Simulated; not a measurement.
# C2H5GaS: a spread of methods and bases

Aim: run C2H5GaS under a spread of inputs, and see what each costs and gives.

Program: an electronic-structure code, Gaussian basis. Level of theory: the settings change from run to run. These are calculated values, not measurements.

## (1) The molecule

The structure was relaxed beforehand with PBE0-D4 in a triple-zeta def2 set.

SMILES `C[CH]1[S][GaH]1`, 9 atoms, charge 0, spin multiplicity 1.

Atoms are counted from 1 here; the program's logs count them from 0.

Bond lengths: C1–C2 1.505 Å, C1–H5 1.094 Å, C1–H6 1.092 Å, C1–H7 1.096 Å, C2–S3 1.891 Å, C2–Ga4 1.940 Å, C2–H8 1.088 Å, S3–Ga4 2.169 Å, Ga4–H9 1.533 Å. Angles: C2–C1–H5 110.5°, C2–C1–H6 112.1°, C2–C1–H7 110.8°, H5–C1–H6 108.1°, H5–C1–H7 107.9°, H6–C1–H7 107.3°, C1–C2–S3 115.4°, C1–C2–Ga4 124.6°, C1–C2–H8 113.0°, S3–C2–Ga4 69.0°, S3–C2–H8 109.8°, Ga4–C2–H8 116.3°, C2–S3–Ga4 56.6°, C2–Ga4–S3 54.5°, C2–Ga4–H9 164.3°, S3–Ga4–H9 141.2°.

Coordinates:

```xyz
9
charge 0, multiplicity 1
C     0.3927    0.6072   -1.0138
C     0.0680   -0.5416   -0.0980
S     1.1677   -0.6938    1.4328
Ga   -0.9781   -0.3908    1.5288
H    -0.3526    0.6836   -1.8115
H     0.4208    1.5606   -0.4822
H     1.3732    0.4664   -1.4823
H     0.0209   -1.4976   -0.6149
H    -2.1127   -0.1939    2.5411
```

## (2) revPBE/6-31G

Set apart from the defaults: multiplicity 3.

File in.yaml:

```yaml
crystal:
  periodic: [false, false, false]
  atoms:
    - {symbol: C, position_ang: [0.392734, 0.607160, -1.013766]}
    - {symbol: C, position_ang: [0.067990, -0.541573, -0.098005]}
    - {symbol: S, position_ang: [1.167716, -0.693801, 1.432770]}
    - {symbol: Ga, position_ang: [-0.978128, -0.390816, 1.528834]}
    - {symbol: H, position_ang: [-0.352554, 0.683589, -1.811457]}
    - {symbol: H, position_ang: [0.420824, 1.560590, -0.482216]}
    - {symbol: H, position_ang: [1.373176, 0.466402, -1.482341]}
    - {symbol: H, position_ang: [0.020894, -1.497608, -0.614949]}
    - {symbol: H, position_ang: [-2.112652, -0.193933, 2.541140]}
basis:
  gaussian: {orbitals: 6-31G}
magnetization: {spin_polarized: true, initial_magnetization: 2}
hamiltonian: {xc: {name: revPBE}}
output: {forces: true}
```

On the command line:

```
> dft run in.yaml --threads 2 --pin off --events-out ev --progress --plain --max-ram 4352MiB
```

The log of the run:

```text
Functional definition: revPBE
  name "revPBE"
  cite "Zhang & Yang, Phys. Rev. Lett. 80, 890 (1998) doi:10.1103/PhysRevLett.80.890"
  cite "Perdew, Burke & Ernzerhof, Phys. Rev. Lett. 77, 3865 (1996) doi:10.1103/PhysRevLett.77.3865"
  parameter kappa = 1.245
  parameter beta = 0.06672455060314922
  exchange = pbe_x(kappa = kappa, mu = beta*pi^2/3)
  correlation = pbe_c(beta = beta)
807 factors; integrals over basis functions are off by at most 5.5e-4 eV
mean field evaluation 1: about -65336.0753 eV, gradient 4.5e1 eV
mean field evaluation 2: about -65283.0095 eV, gradient 9.5e1 eV
mean field evaluation 4: about -65346.5662 eV, gradient 1.4e1 eV
mean field evaluation 8: about -65347.8381 eV, gradient 1.8e-1 eV
mean field evaluation 16: about -65347.8229 eV, gradient 1.1e-4 eV
mean field evaluation 32: about -65344.3463 eV, gradient 9.5e0 eV
mean field -65347.82293603 eV, -2401.4881985539 hartree, gradient 7.9e-6 eV, S^2 2.005642; 6 other end points of the search recorded, 0 dependent functions left out
the calculation of the forces begins
reference -65347.82299772 eV, -2401.4882008210 hartree; 33, 31 occupied and 37, 39 virtual orbitals, 807 factors
Total energy: -65347.82299772 eV, -2401.4882008210 hartree
Atom 0 at     0.392734     0.607160    -1.013766 Å, force    -0.420863     0.075260     0.203298 eV/Å
Atom 1 at     0.067990    -0.541573    -0.098005 Å, force     2.321870     0.370855    -1.476073 eV/Å
Atom 2 at     1.167716    -0.693801     1.432770 Å, force     2.771045    -0.349503    -0.240504 eV/Å
Atom 3 at    -0.978128    -0.390816     1.528834 Å, force    -4.124427     0.317779     2.000969 eV/Å
Atom 4 at    -0.352554     0.683589    -1.811457 Å, force    -0.251745    -0.000328    -0.305418 eV/Å
Atom 5 at     0.420824     1.560590    -0.482216 Å, force     0.017992     0.277832     0.218217 eV/Å
Atom 6 at     1.373176     0.466402    -1.482341 Å, force     0.389708    -0.165745    -0.239184 eV/Å
Atom 7 at     0.020894    -1.497608    -0.614949 Å, force    -0.685797    -0.511932     0.073457 eV/Å
Atom 8 at    -2.112652    -0.193933     2.541140 Å, force    -0.017782    -0.014219    -0.234763 eV/Å
Dipole moment:     0.120847     0.034368    -0.593744 e Å
```

Wall time 6.5 s (2 threads of Arm Neoverse V1, shared host).

Largest force 4.595 eV/Å, dipole 2.92 D, ⟨S²⟩ 2.006.

## (3) rPW86-PBE/pcseg-2

Set apart from the defaults: a grid of angular degree 23, D3(BJ) with three-body dispersion.

in.yaml, as its differences from that of step 2:

```diff
@@ -13,5 +13,3 @@
 basis:
-  gaussian: {orbitals: 6-31G}
-magnetization: {spin_polarized: true, initial_magnetization: 2}
-hamiltonian: {xc: {name: revPBE}}
-output: {forces: true}
+  gaussian: {orbitals: pcseg-2, final_grid: {core_spheres: 8, valence_spheres: 7, degree: 23}}
+hamiltonian: {xc: {name: rPW86-PBE}, dispersion: d3bjatm}
```

Same command.

The log of the run:

```text
Functional definition: rPW86-PBE
  name "rPW86-PBE"
  cite "Murray, Lee & Langreth, J. Chem. Theory Comput. 5, 2754 (2009) doi:10.1021/ct900365q"
  cite "Perdew, Burke & Ernzerhof, Phys. Rev. Lett. 77, 3865 (1996) doi:10.1103/PhysRevLett.77.3865"
  parent pbe
  exchange = rpw86_x
  correlation = pbe_c
1208 factors; their error is unknown
mean field evaluation 1: about -65389.0009 eV, gradient 9.0e1 eV
mean field evaluation 2: about -65260.9242 eV, gradient 1.9e2 eV
mean field evaluation 4: about -65406.7259 eV, gradient 1.9e1 eV
mean field evaluation 8: about -65407.7769 eV, gradient 3.5e-1 eV
mean field evaluation 16: about -65407.7320 eV, gradient 2.6e-4 eV
mean field -65407.73199724 eV, -2403.6898159456 hartree, gradient 6.5e-5 eV, S^2 0.000000; 0 other end points of the search recorded, 0 dependent functions left out
reference -65407.73213067 eV, -2403.6898208491 hartree; 32, 32 occupied and 175, 175 virtual orbitals, 1208 factors
Total energy: -65407.93265924 eV, -2403.6971901378 hartree
```

It took 2.9 s on 2 threads of Arm Neoverse V1, shared host.

## (4) LC-wPBE/def2-SVPD

This run has atoms shaken by 0.08 Å, a point charge of 2.00 e beside it.

File in.yaml:

```yaml
crystal:
  periodic: [false, false, false]
  atoms:
    - {symbol: C, position_ang: [0.356368, 0.716246, -0.935319]}
    - {symbol: C, position_ang: [0.013150, -0.489070, 0.160773]}
    - {symbol: S, position_ang: [1.087773, -0.569836, 1.480304]}
    - {symbol: Ga, position_ang: [-1.021690, -0.301126, 1.516519]}
    - {symbol: H, position_ang: [-0.409947, 0.651593, -1.851607]}
    - {symbol: H, position_ang: [0.360865, 1.502536, -0.436041]}
    - {symbol: H, position_ang: [1.498994, 0.454174, -1.635687]}
    - {symbol: H, position_ang: [0.087791, -1.522344, -0.530458]}
    - {symbol: H, position_ang: [-2.124099, -0.266145, 2.417101]}
basis:
  gaussian: {orbitals: def2-SVPD, point_charges: [{charge: 2.00, position_ang: [4.385, 0.708, 0.266]}]}
hamiltonian: {xc: {name: LC-wPBE}}
output: {forces: true}
```

Launched as before.

The log of the run:

```text
Functional definition: LC-wPBE
  name "LC-wPBE"
  cite "Vydrov & Scuseria, J. Chem. Phys. 125, 234109 (2006) doi:10.1063/1.2409292"
  cite "Heyd & Scuseria, J. Chem. Phys. 120, 7274 (2004) doi:10.1063/1.1668634"
  cite "Ernzerhof & Perdew, J. Chem. Phys. 109, 3313 (1998) doi:10.1063/1.476928"
  cite "Perdew, Burke & Ernzerhof, Phys. Rev. Lett. 77, 3865 (1996) doi:10.1103/PhysRevLett.77.3865"
  parent pbe
  parameter omega = 0.4/bohr
  exchange = pbe_x_sr(omega) + exact_x_lr(omega)
  correlation = pbe_c
1343 factors; their error is unknown
595 factors; integrals over basis functions are off by at most 2.6e-5 eV
mean field evaluation 1: about -65340.7944 eV, gradient 4.2e1 eV
mean field evaluation 2: about -65342.5625 eV, gradient 4.0e1 eV
mean field evaluation 4: about -65345.0641 eV, gradient 1.7e0 eV
mean field evaluation 8: about -65345.0897 eV, gradient 1.9e-1 eV
mean field evaluation 16: about -65345.0350 eV, gradient 2.7e-3 eV
mean field -65345.03502650 eV, -2401.3857447681 hartree, gradient 3.5e-5 eV, S^2 0.000000; 0 other end points of the search recorded, 0 dependent functions left out
the calculation of the forces begins
reference -65345.03502650 eV, -2401.3857447685 hartree; 32, 32 occupied and 113, 113 virtual orbitals, 1343 factors
Total energy: -65345.03502650 eV, -2401.3857447685 hartree
Atom 0 at     0.356368     0.716246    -0.935319 Å, force     0.280527   -11.023486    -6.877301 eV/Å
Atom 1 at     0.013150    -0.489070     0.160773 Å, force     3.850481    -1.753958   -11.095928 eV/Å
Atom 2 at     1.087773    -0.569836     1.480304 Å, force     5.629716     0.764245     1.449128 eV/Å
Atom 3 at    -1.021690    -0.301126     1.516519 Å, force    -4.165109     0.493766     3.254950 eV/Å
Atom 4 at    -0.409947     0.651593    -1.851607 Å, force     1.491110     0.541150     2.264894 eV/Å
Atom 5 at     0.360865     1.502536    -0.436041 Å, force     0.308037     8.335361     4.249591 eV/Å
Atom 6 at     1.498994     0.454174    -1.635687 Å, force    -3.058225     0.737264     2.727210 eV/Å
Atom 7 at     0.087791    -1.522344    -0.530458 Å, force    -0.716377     2.610399     2.031582 eV/Å
Atom 8 at    -2.124099    -0.266145     2.417101 Å, force    -1.287982     0.186490     1.252093 eV/Å
Dipole moment:    -2.575944    -0.214270     0.032719 e Å
```

Wall time 5.5 s (2 threads of Arm Neoverse V1, shared host); peak memory 0.29 GiB.

Largest force 12.996 eV/Å, dipole 12.42 D.

## (5) B3LYP5/x2c-TZVPPall

File in.yaml:

```yaml
crystal:
  periodic: [false, false, false]
  atoms:
    - {symbol: C, position_ang: [0.392734, 0.607160, -1.013766]}
    - {symbol: C, position_ang: [0.067990, -0.541573, -0.098005]}
    - {symbol: S, position_ang: [1.167716, -0.693801, 1.432770]}
    - {symbol: Ga, position_ang: [-0.978128, -0.390816, 1.528834]}
    - {symbol: H, position_ang: [-0.352554, 0.683589, -1.811457]}
    - {symbol: H, position_ang: [0.420824, 1.560590, -0.482216]}
    - {symbol: H, position_ang: [1.373176, 0.466402, -1.482341]}
    - {symbol: H, position_ang: [0.020894, -1.497608, -0.614949]}
    - {symbol: H, position_ang: [-2.112652, -0.193933, 2.541140]}
basis:
  gaussian: {orbitals: x2c-TZVPPall}
hamiltonian: {xc: {name: B3LYP5}}
```

The command is unchanged.

The log of the run:

```text
Functional definition: B3LYP5
  name "B3LYP5"
  cite "Stephens, Devlin, Chabalowski & Frisch, J. Phys. Chem. 98, 11623 (1994) doi:10.1021/j100096a001"
  cite "Becke, Phys. Rev. A 38, 3098 (1988) doi:10.1103/PhysRevA.38.3098"
  cite "Lee, Yang & Parr, Phys. Rev. B 37, 785 (1988) doi:10.1103/PhysRevB.37.785"
  cite "Vosko, Wilk & Nusair, Can. J. Phys. 58, 1200 (1980) doi:10.1139/p80-159"
  parameter a0 = 0.2
  parameter ax = 0.72
  parameter ac = 0.81
  exchange = (1 - a0 - ax)*slater_x + ax*b88_x + a0*exact_x
  correlation = (1 - ac)*vwn5_c + ac*lyp_c
1359 factors; their error is unknown
mean field evaluation 1: about -65901.1920 eV, gradient 7.2e1 eV
mean field evaluation 2: about -65845.6561 eV, gradient 1.5e2 eV
mean field evaluation 4: about -65912.4176 eV, gradient 1.3e1 eV
mean field evaluation 8: about -65912.7698 eV, gradient 1.1e-1 eV
mean field evaluation 16: about -65912.9228 eV, gradient 2.9e-4 eV
mean field -65912.92275601 eV, -2422.2552338995 hartree, gradient 6.6e-5 eV, S^2 0.000000; 0 other end points of the search recorded, 0 dependent functions left out
reference -65912.92302126 eV, -2422.2552436473 hartree; 32, 32 occupied and 190, 190 virtual orbitals, 1359 factors
Total energy: -65912.92302126 eV, -2422.2552436473 hartree
Relativity: scalar
```

Wall time 6 s (2 threads of Arm Neoverse V1, shared host); peak memory 0.44 GiB.

## (6) PBE-QIDH/aug-cc-pVTZ

Options: atoms shaken by 0.03 Å.

File in.yaml:

```yaml
crystal:
  periodic: [false, false, false]
  atoms:
    - {symbol: C, position_ang: [0.385297, 0.631279, -1.050910]}
    - {symbol: C, position_ang: [0.059572, -0.465321, -0.098735]}
    - {symbol: S, position_ang: [1.166923, -0.684940, 1.467847]}
    - {symbol: Ga, position_ang: [-1.025413, -0.380038, 1.472717]}
    - {symbol: H, position_ang: [-0.321697, 0.699956, -1.812513]}
    - {symbol: H, position_ang: [0.395394, 1.530289, -0.461884]}
    - {symbol: H, position_ang: [1.407558, 0.456310, -1.471091]}
    - {symbol: H, position_ang: [0.001165, -1.473342, -0.558582]}
    - {symbol: H, position_ang: [-2.090606, -0.209220, 2.554500]}
basis:
  gaussian: {orbitals: aug-cc-pVTZ}
hamiltonian: {xc: {name: PBE-QIDH}}
output: {forces: true}
```

Same command.

The log of the run:

```text
Functional definition: PBE-QIDH
  name "PBE-QIDH"
  cite "Brémond, Sancho-García, Pérez-Jiménez & Adamo, J. Chem. Phys. 141, 031101 (2014) doi:10.1063/1.4890314"
  cite "Perdew, Burke & Ernzerhof, Phys. Rev. Lett. 77, 3865 (1996) doi:10.1103/PhysRevLett.77.3865"
  parameter a = 3^(-1/3)
  parameter c = 1/3
  exchange = (1 - a)*pbe_x + a*exact_x
  correlation = (1 - c)*pbe_c + c*(mp2_os + mp2_ss)
1818 factors; integrals over basis functions are off by at most 8.0e-4 eV
mean field evaluation 1: about -65332.4526 eV, gradient 4.5e1 eV
mean field evaluation 2: about -65332.5513 eV, gradient 4.5e1 eV
mean field evaluation 4: about -65337.7427 eV, gradient 5.2e0 eV
mean field evaluation 8: about -65337.8214 eV, gradient 3.8e-1 eV
mean field evaluation 16: about -65337.8218 eV, gradient 2.9e-4 eV
mean field -65337.82181980 eV, -2401.1206643115 hartree, gradient 5.4e-6 eV, S^2 0.000000; 0 other end points of the search recorded, 0 dependent functions left out
16 core orbitals not correlated: weight in the atoms' cores, before any rotation towards them, 1.000 or more for the frozen orbitals, at most 0.000 for the correlated occupied ones
reference -65337.82183797 eV, -2401.1206649791 hartree; 16, 16 occupied and 284, 284 virtual orbitals, 1818 factors
second order -21.74432749 eV of doubles, -0.00000000 eV of singles
the calculation of the forces begins
Total energy: -65345.06994714 eV, -2401.3870280780 hartree
Atom 0 at     0.385297     0.631279    -1.050910 Å, force     2.195970    -0.440896     1.405405 eV/Å
Atom 1 at     0.059572    -0.465321    -0.098735 Å, force    -0.092669    -1.892528    -0.051061 eV/Å
Atom 2 at     1.166923    -0.684940     1.467847 Å, force    -0.769530     0.335665    -0.494000 eV/Å
Atom 3 at    -1.025413    -0.380038     1.472717 Å, force     0.477616     0.085040     0.457618 eV/Å
Atom 4 at    -0.321697     0.699956    -1.812513 Å, force    -1.140760     0.120626    -1.312174 eV/Å
Atom 5 at     0.395394     1.530289    -0.461884 Å, force     0.188437     0.683556    -0.221435 eV/Å
Atom 6 at     1.407558     0.456310    -1.471091 Å, force    -0.886413     0.317554     0.208987 eV/Å
Atom 7 at     0.001165    -1.473342    -0.558582 Å, force     0.083246     0.814008     0.125724 eV/Å
Atom 8 at    -2.090606    -0.209220     2.554500 Å, force    -0.055896    -0.023026    -0.119064 eV/Å
Dipole moment:    -0.610827     0.080895    -0.198053 e Å
```

Wall time 77 s (2 threads of Arm Neoverse V1, shared host); peak memory 1.4 GiB.

Largest force 2.644 eV/Å, dipole 3.11 D.

## (7) LC-wPBE/pcseg-2

Set apart from the defaults: high accuracy.

File in.yaml:

```yaml
crystal:
  periodic: [false, false, false]
  atoms:
    - {symbol: C, position_ang: [0.392734, 0.607160, -1.013766]}
    - {symbol: C, position_ang: [0.067990, -0.541573, -0.098005]}
    - {symbol: S, position_ang: [1.167716, -0.693801, 1.432770]}
    - {symbol: Ga, position_ang: [-0.978128, -0.390816, 1.528834]}
    - {symbol: H, position_ang: [-0.352554, 0.683589, -1.811457]}
    - {symbol: H, position_ang: [0.420824, 1.560590, -0.482216]}
    - {symbol: H, position_ang: [1.373176, 0.466402, -1.482341]}
    - {symbol: H, position_ang: [0.020894, -1.497608, -0.614949]}
    - {symbol: H, position_ang: [-2.112652, -0.193933, 2.541140]}
basis:
  gaussian: {orbitals: pcseg-2}
hamiltonian: {xc: {name: LC-wPBE}}
accuracy: high
output: {forces: true}
```

The command is unchanged.

The log of the run:

```text
Functional definition: LC-wPBE
  name "LC-wPBE"
  cite "Vydrov & Scuseria, J. Chem. Phys. 125, 234109 (2006) doi:10.1063/1.2409292"
  cite "Heyd & Scuseria, J. Chem. Phys. 120, 7274 (2004) doi:10.1063/1.1668634"
  cite "Ernzerhof & Perdew, J. Chem. Phys. 109, 3313 (1998) doi:10.1063/1.476928"
  cite "Perdew, Burke & Ernzerhof, Phys. Rev. Lett. 77, 3865 (1996) doi:10.1103/PhysRevLett.77.3865"
  parent pbe
  parameter omega = 0.4/bohr
  exchange = pbe_x_sr(omega) + exact_x_lr(omega)
  correlation = pbe_c
3662 factors; integrals over basis functions are off by at most 5.4e-9 eV
714 factors; integrals over basis functions are off by at most 1.9e-9 eV
mean field evaluation 1: about -65354.4965 eV, gradient 4.7e1 eV
mean field evaluation 2: about -65355.7602 eV, gradient 4.3e1 eV
mean field evaluation 4: about -65359.7235 eV, gradient 1.9e0 eV
mean field evaluation 8: about -65359.7305 eV, gradient 1.7e-1 eV
mean field evaluation 16: about -65359.7307 eV, gradient 2.5e-4 eV
mean field -65359.73067125 eV, -2401.9257997519 hartree, gradient 9.1e-8 eV, S^2 0.000000; 0 other end points of the search recorded, 0 dependent functions left out
the calculation of the forces begins
reference -65359.73067125 eV, -2401.9257997519 hartree; 32, 32 occupied and 175, 175 virtual orbitals, 3662 factors
Total energy: -65359.73067125 eV, -2401.9257997519 hartree
Atom 0 at     0.392734     0.607160    -1.013766 Å, force     0.034771     0.078717    -0.115344 eV/Å
Atom 1 at     0.067990    -0.541573    -0.098005 Å, force    -0.060927    -0.099809     0.512067 eV/Å
Atom 2 at     1.167716    -0.693801     1.432770 Å, force    -0.537426     0.076273    -0.209406 eV/Å
Atom 3 at    -0.978128    -0.390816     1.528834 Å, force     0.392110    -0.030462    -0.072761 eV/Å
Atom 4 at    -0.352554     0.683589    -1.811457 Å, force     0.066358     0.002304     0.075686 eV/Å
Atom 5 at     0.420824     1.560590    -0.482216 Å, force    -0.004815    -0.070030    -0.035610 eV/Å
Atom 6 at     1.373176     0.466402    -1.482341 Å, force    -0.098133     0.011308     0.052565 eV/Å
Atom 7 at     0.020894    -1.497608    -0.614949 Å, force     0.004331     0.074311     0.027376 eV/Å
Atom 8 at    -2.112652    -0.193933     2.541140 Å, force     0.203731    -0.042613    -0.234574 eV/Å
Dipole moment:    -0.584731     0.084493    -0.120838 e Å
```

It took 32 s on 2 threads of Arm Neoverse V1, shared host; peak memory 1.3 GiB.

Largest force 0.582 eV/Å, dipole 2.90 D.

## (8) LC-wPBE/x2c-TZVPPall

Options: atoms shaken by 0.03 Å, the search for lower states set to light.

File in.yaml:

```yaml
crystal:
  periodic: [false, false, false]
  atoms:
    - {symbol: C, position_ang: [0.407691, 0.616060, -0.966109]}
    - {symbol: C, position_ang: [0.094605, -0.535109, -0.054902]}
    - {symbol: S, position_ang: [1.210451, -0.715316, 1.418116]}
    - {symbol: Ga, position_ang: [-0.957179, -0.480982, 1.550492]}
    - {symbol: H, position_ang: [-0.373132, 0.696269, -1.828057]}
    - {symbol: H, position_ang: [0.443082, 1.542738, -0.481867]}
    - {symbol: H, position_ang: [1.313595, 0.461844, -1.472184]}
    - {symbol: H, position_ang: [0.007582, -1.468231, -0.588726]}
    - {symbol: H, position_ang: [-2.114820, -0.187421, 2.511736]}
basis:
  gaussian: {orbitals: x2c-TZVPPall}
hamiltonian: {xc: {name: LC-wPBE}}
scf: {lower_state_search: light}
```

Same command.

The log of the run:

```text
Functional definition: LC-wPBE
  name "LC-wPBE"
  cite "Vydrov & Scuseria, J. Chem. Phys. 125, 234109 (2006) doi:10.1063/1.2409292"
  cite "Heyd & Scuseria, J. Chem. Phys. 120, 7274 (2004) doi:10.1063/1.1668634"
  cite "Ernzerhof & Perdew, J. Chem. Phys. 109, 3313 (1998) doi:10.1063/1.476928"
  cite "Perdew, Burke & Ernzerhof, Phys. Rev. Lett. 77, 3865 (1996) doi:10.1103/PhysRevLett.77.3865"
  parent pbe
  parameter omega = 0.4/bohr
  exchange = pbe_x_sr(omega) + exact_x_lr(omega)
  correlation = pbe_c
1309 factors; their error is unknown
386 factors; integrals over basis functions are off by at most 1.6e-5 eV
mean field evaluation 1: about -65901.9350 eV, gradient 5.0e1 eV
mean field evaluation 2: about -65902.7778 eV, gradient 5.2e1 eV
mean field evaluation 4: about -65906.9697 eV, gradient 2.3e0 eV
mean field evaluation 8: about -65906.9859 eV, gradient 7.2e-2 eV
mean field evaluation 16: about -65906.9487 eV, gradient 1.9e-4 eV
mean field -65906.94871671 eV, -2422.0356920046 hartree, gradient 3.8e-5 eV, S^2 0.000000; 0 other end points of the search recorded, 0 dependent functions left out
reference -65906.94871671 eV, -2422.0356920049 hartree; 32, 32 occupied and 190, 190 virtual orbitals, 1309 factors
Total energy: -65906.94871671 eV, -2422.0356920049 hartree
Relativity: scalar
```

Wall time 5.5 s (2 threads of Arm Neoverse V1, shared host); peak memory 0.4 GiB.

(Continued in part 2 of 2.)
